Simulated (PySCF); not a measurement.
# CdSi (triplet) at other levels of theory, part 2 of 4

PySCF 2.14.0; each run moves one setting of the base script, with the edits that it forces. Earlier steps stand in the parts before.

**5. M062x (UKS)**

Edit 3 changes functional: none (Hartree–Fock) → m062x; SCF type: UHF → UKS; step after the SCF: mp2 → analyze.

input.py

```python
from pyscf import gto, dft

mol = gto.M(
    atom='Cd 0 0 0; Si 0 0 2.515',
    basis='crenbl',
    ecp={'Cd': 'crenbl', 'Si': 'crenbl'},
    charge=0,
    spin=2,
    symmetry=True,
    verbose=4,
)
mf = dft.UKS(mol, xc='m062x')
mf.kernel()
mf.mulliken_pop()
mf.dip_moment()
print('orbital energies (hartree):', [e[max(0, n-3):n+3].round(4) for e, n in zip(mf.mo_energy, mol.nelec)])
```

Launch:

```console
$ OMP_NUM_THREADS=1 python input.py
```

Output:

```text
[lines on the frontier levels of each cycle are left out]
PySCF version 2.14.0

[INPUT] verbose = 4
[INPUT] num. atoms = 2
[INPUT] num. electrons = 24
[INPUT] charge = 0
[INPUT] spin (= nelec alpha-beta = 2S) = 2
[INPUT] symmetry True subgroup None
[INPUT] Mole.unit = angstrom
[INPUT] Symbol           X                Y                Z      unit          X                Y                Z       unit  Magmom
[INPUT]  1 Cd     0.000000000000   0.000000000000   0.000000000000 AA    0.000000000000   0.000000000000   0.000000000000 Bohr   0.0
[INPUT]  2 Si     0.000000000000   0.000000000000   2.515000000000 AA    0.000000000000   0.000000000000   4.752661203281 Bohr   0.0

nuclear repulsion = 16.8326747012326
point group symmetry = Coov
symmetry origin: [0.         0.         1.07318156]
symmetry axis x: [1. 0. 0.]
symmetry axis y: [0. 1. 0.]
symmetry axis z: [0. 0. 1.]
num. orbitals of irrep A1 = 22
num. orbitals of irrep E1x = 13
num. orbitals of irrep E1y = 13
num. orbitals of irrep E2x = 4
num. orbitals of irrep E2y = 4
number of shells = 22
number of NR pGTOs = 56
number of NR cGTOs = 56
basis = crenbl
ecp = {'Cd': 'crenbl', 'Si': 'crenbl'}

******** <class 'pyscf.dft.uks_symm.SymAdaptedUKS'> ********
method = SymAdaptedUKS
initial guess = minao
damping factor = 0
level_shift factor = 0
DIIS = <class 'pyscf.scf.diis.CDIIS'>
diis_start_cycle = 1
diis_space = 8
diis_damp = 0
SCF conv_tol = 1e-09
SCF conv_tol_grad = None
SCF max_cycles = 50
direct_scf = True
direct_scf_tol = 1e-13
number electrons alpha = 13  beta = 11
XC library pyscf.dft.libxc version 7.0.0
    S. Lehtola, C. Steigemann, M. J.T. Oliveira, and M. A.L. Marques.,  SoftwareX 7, 1–5 (2018)
XC functionals = m062x
    Y. Zhao and D. G. Truhlar.,  Theor. Chem. Acc. 120, 215 (2008)
    Y. Zhao and D. G. Truhlar.,  Theor. Chem. Acc. 120, 215 (2008)
radial grids:
    Treutler-Ahlrichs [JCP 102, 346 (1995); DOI:10.1063/1.469408] (M4) radial grids

becke partition: Becke, JCP 88, 2547 (1988); DOI:10.1063/1.454033
pruning grids: <function nwchem_prune>
grids dens level: 3
symmetrized grids: True
atomic radii adjust function: <function treutler_atomic_radii_adjust>
small_rho_cutoff = 0
Freeze 0 electrons in irreps []
    24 free electrons in irreps A1 E1x E1y E2x E2y
Set gradient conv threshold to 3.16228e-05
tot grids = 41576
init E= -135.746286662502

cycle= 1 E= -169.165057484344  delta_E= -33.4  |g|= 2.34  |ddm|= 6.15

cycle= 2 E= -147.310072990206  delta_E= 21.9  |g|= 5.35  |ddm|= 7.22
cycle= 3 E= -169.529032788615  delta_E= -22.2  |g|= 1.22  |ddm|= 6.98
cycle= 4 E= -170.204606998507  delta_E= -0.676  |g|= 0.439  |ddm|= 3.46
cycle= 5 E= -170.295916718813  delta_E= -0.0913  |g|= 0.355  |ddm|=  1.8
cycle= 6 E= -170.481453831694  delta_E= -0.186  |g|= 0.0425  |ddm|= 0.776
cycle= 7 E= -170.485116686685  delta_E= -0.00366  |g|= 0.0181  |ddm|= 0.17
cycle= 8 E= -170.485912055635  delta_E= -0.000795  |g|= 0.00744  |ddm|= 0.0782
cycle= 9 E= -170.486185641122  delta_E= -0.000274  |g|= 0.00362  |ddm|= 0.0502
cycle= 10 E= -170.486278667031  delta_E= -9.3e-05  |g|= 0.00172  |ddm|= 0.0352
cycle= 11 E= -170.486310697231  delta_E= -3.2e-05  |g|= 0.000756  |ddm|= 0.0236
cycle= 12 E= -170.486317850566  delta_E= -7.15e-06  |g|= 0.00018  |ddm|= 0.0148
cycle= 13 E= -170.486318079924  delta_E= -2.29e-07  |g|= 4.37e-05  |ddm|= 0.00243
cycle= 14 E= -170.486318089638  delta_E= -9.71e-09  |g|= 2.32e-05  |ddm|= 0.000577
cycle= 15 E= -170.48631809023  delta_E= -5.92e-10  |g|= 1.51e-05  |ddm|= 6.91e-05
Extra cycle  E= -170.486318090266  delta_E= -3.61e-11  |g|= 1.58e-05  |ddm|= 2.9e-05
converged SCF energy = -170.486318090266  <S^2> = 2.0455798  2S+1 = 3.0302342
 ** Mulliken pop       alpha | beta **
pop of  0 Cd 4s       -0.68391 | -0.69161
pop of  0 Cd 5s        1.27845 | 1.29108
pop of  0 Cd 6s        0.40733 | 0.40502
pop of  0 Cd 7s        0.46094 | 0.51133
pop of  0 Cd 8s        0.25498 | 0.35720
pop of  0 Cd 4px      -0.06351 | -0.06312
pop of  0 Cd 4py      -0.06351 | -0.06312
pop of  0 Cd 4pz      -0.06344 | -0.06330
pop of  0 Cd 5px       0.62915 | 0.62616
pop of  0 Cd 5py       0.62915 | 0.62616
pop of  0 Cd 5pz       0.62885 | 0.62741
pop of  0 Cd 6px       0.42554 | 0.42677
pop of  0 Cd 6py       0.42554 | 0.42677
pop of  0 Cd 6pz       0.42418 | 0.42548
pop of  0 Cd 7px       0.07616 | 0.01129
pop of  0 Cd 7py       0.07616 | 0.01129
pop of  0 Cd 7pz       0.05093 | 0.05463
pop of  0 Cd 8px       0.05111 | -0.00111
pop of  0 Cd 8py       0.05111 | -0.00111
pop of  0 Cd 8pz       0.00697 | 0.01338
pop of  0 Cd 4dxy      0.13982 | 0.14006
pop of  0 Cd 4dyz      0.13905 | 0.13892
pop of  0 Cd 4dz^2     0.13678 | 0.13748
pop of  0 Cd 4dxz      0.13905 | 0.13892
pop of  0 Cd 4dx2-y2    0.13982 | 0.14006
pop of  0 Cd 5dxy      0.35873 | 0.35813
pop of  0 Cd 5dyz      0.35979 | 0.35606
pop of  0 Cd 5dz^2     0.35520 | 0.35372
pop of  0 Cd 5dxz      0.35979 | 0.35606
pop of  0 Cd 5dx2-y2    0.35873 | 0.35813
pop of  0 Cd 6dxy      0.38948 | 0.39107
pop of  0 Cd 6dyz      0.38544 | 0.39007
pop of  0 Cd 6dz^2     0.38091 | 0.38590
pop of  0 Cd 6dxz      0.38544 | 0.39007
pop of  0 Cd 6dx2-y2    0.38948 | 0.39107
pop of  0 Cd 7dxy      0.11197 | 0.11074
pop of  0 Cd 7dyz      0.12140 | 0.11377
pop of  0 Cd 7dz^2     0.12677 | 0.12305
pop of  0 Cd 7dxz      0.12140 | 0.11377
pop of  0 Cd 7dx2-y2    0.11197 | 0.11074
pop of  1 Si 3s       -0.00000 | 0.00000
pop of  1 Si 4s       -0.09359 | -0.09109
pop of  1 Si 5s        0.62658 | 0.60693
pop of  1 Si 6s        0.41847 | 0.41253
pop of  1 Si 3px      -0.00027 | -0.00000
pop of  1 Si 3py      -0.00027 | -0.00000
pop of  1 Si 3pz      -0.00010 | -0.00005
pop of  1 Si 4px      -0.00351 | -0.00000
pop of  1 Si 4py      -0.00351 | -0.00000
pop of  1 Si 4pz      -0.00129 | -0.00047
pop of  1 Si 5px       0.36813 | 0.00045
pop of  1 Si 5py       0.36813 | 0.00045
pop of  1 Si 5pz       0.14865 | 0.06871
pop of  1 Si 6px       0.51152 | 0.00075
pop of  1 Si 6py       0.51152 | 0.00075
pop of  1 Si 6pz       0.13634 | 0.07268
In total            13.00000 | 11.00000
 ** Mulliken atomic charges   ( Nelec_alpha | Nelec_beta ) **
charge of  0Cd =      0.05842  (    10.01321      9.92837 )
charge of  1Si =     -0.05842  (     2.98679      1.07163 )
Dipole moment(X, Y, Z, Debye):  0.00000,  0.00000, -2.61044
orbital energies (hartree): [array([-0.2858, -0.2153, -0.2153, -0.0874,  0.0007,  0.0007]), array([-0.6339, -0.4457, -0.2683, -0.0659, -0.0659, -0.0656])]
```

Run time: 7.7 s. Hardware: 1 thread of Arm Neoverse V1, shared host.

This run: E(SCF) = -170.486318 Eh, 15 cycles, ⟨S²⟩ = 2.046, μ = 2.61 D.

**6. SCF alone**

Edit 4 changes step after the SCF: mp2 → none.

input.py

```python
from pyscf import gto, scf

mol = gto.M(
    atom='Cd 0 0 0; Si 0 0 2.515',
    basis='crenbl',
    ecp={'Cd': 'crenbl', 'Si': 'crenbl'},
    charge=0,
    spin=2,
    symmetry=True,
    verbose=4,
)
mf = scf.UHF(mol)
mf.kernel()
mf.dip_moment()
print('orbital energies (hartree):', [e[max(0, n-3):n+3].round(4) for e, n in zip(mf.mo_energy, mol.nelec)])
```

Launch:

```console
$ OMP_NUM_THREADS=1 python input.py
```

Output:

```text
[lines on the frontier levels of each cycle are left out]
PySCF version 2.14.0

[INPUT] verbose = 4
[INPUT] num. atoms = 2
[INPUT] num. electrons = 24
[INPUT] charge = 0
[INPUT] spin (= nelec alpha-beta = 2S) = 2
[INPUT] symmetry True subgroup None
[INPUT] Mole.unit = angstrom
[INPUT] Symbol           X                Y                Z      unit          X                Y                Z       unit  Magmom
[INPUT]  1 Cd     0.000000000000   0.000000000000   0.000000000000 AA    0.000000000000   0.000000000000   0.000000000000 Bohr   0.0
[INPUT]  2 Si     0.000000000000   0.000000000000   2.515000000000 AA    0.000000000000   0.000000000000   4.752661203281 Bohr   0.0

nuclear repulsion = 16.8326747012326
point group symmetry = Coov
symmetry origin: [0.         0.         1.07318156]
symmetry axis x: [1. 0. 0.]
symmetry axis y: [0. 1. 0.]
symmetry axis z: [0. 0. 1.]
num. orbitals of irrep A1 = 22
num. orbitals of irrep E1x = 13
num. orbitals of irrep E1y = 13
num. orbitals of irrep E2x = 4
num. orbitals of irrep E2y = 4
number of shells = 22
number of NR pGTOs = 56
number of NR cGTOs = 56
basis = crenbl
ecp = {'Cd': 'crenbl', 'Si': 'crenbl'}

******** <class 'pyscf.scf.uhf_symm.SymAdaptedUHF'> ********
method = SymAdaptedUHF
initial guess = minao
damping factor = 0
level_shift factor = 0
DIIS = <class 'pyscf.scf.diis.CDIIS'>
diis_start_cycle = 1
diis_space = 8
diis_damp = 0
SCF conv_tol = 1e-09
SCF conv_tol_grad = None
SCF max_cycles = 50
direct_scf = True
direct_scf_tol = 1e-13
number electrons alpha = 13  beta = 11
Freeze 0 electrons in irreps []
    24 free electrons in irreps A1 E1x E1y E2x E2y
Set gradient conv threshold to 3.16228e-05
init E= -134.423854548517

cycle= 1 E= -168.803194813433  delta_E= -34.4  |g|= 1.76  |ddm|= 6.69
cycle= 2 E= -168.816748587995  delta_E= -0.0136  |g|= 1.59  |ddm|= 3.47
cycle= 3 E= -169.589661170285  delta_E= -0.773  |g|= 0.106  |ddm|= 1.45
cycle= 4 E= -169.60301872465  delta_E= -0.0134  |g|= 0.039  |ddm|= 0.256
cycle= 5 E= -169.60765109461  delta_E= -0.00463  |g|= 0.0227  |ddm|= 0.113
cycle= 6 E= -169.610861661574  delta_E= -0.00321  |g|= 0.0147  |ddm|= 0.127
cycle= 7 E= -169.612691051425  delta_E= -0.00183  |g|= 0.0102  |ddm|= 0.112
cycle= 8 E= -169.613862157184  delta_E= -0.00117  |g|= 0.00614  |ddm|= 0.126
cycle= 9 E= -169.614339390483  delta_E= -0.000477  |g|= 0.00154  |ddm|= 0.133
cycle= 10 E= -169.614340642186  delta_E= -1.25e-06  |g|= 0.000843  |ddm|= 0.0124
cycle= 11 E= -169.614347218852  delta_E= -6.58e-06  |g|= 0.000319  |ddm|= 0.0207
cycle= 12 E= -169.614347896157  delta_E= -6.77e-07  |g|= 6.16e-05  |ddm|= 0.00453
cycle= 13 E= -169.614347903995  delta_E= -7.84e-09  |g|= 3.18e-05  |ddm|= 0.000495
cycle= 14 E= -169.614347907309  delta_E= -3.31e-09  |g|= 1.7e-05  |ddm|= 0.000153
cycle= 15 E= -169.614347908986  delta_E= -1.68e-09  |g|= 4.77e-06  |ddm|= 0.00016
cycle= 16 E= -169.614347909133  delta_E= -1.47e-10  |g|= 9.4e-07  |ddm|= 6.77e-05
Extra cycle  E= -169.614347909135  delta_E= -1.96e-12  |g|= 5.41e-07  |ddm|= 2.69e-06
converged SCF energy = -169.614347909135  <S^2> = 2.5521244  2S+1 = 3.3479094
Dipole moment(X, Y, Z, Debye):  0.00000,  0.00000, -2.61512
orbital energies (hartree): [array([-0.338 , -0.2809, -0.2809,  0.0027,  0.0579,  0.0579]), array([-0.7668, -0.4656, -0.2986,  0.0199,  0.0199,  0.0295])]
```

Wall time 0.91 s (1 thread of Arm Neoverse V1, shared host).

This run: E(SCF) = -169.614348 Eh (no change), ⟨S²⟩ = 2.552, μ = 2.62 D.

[end of part 2 of 4]
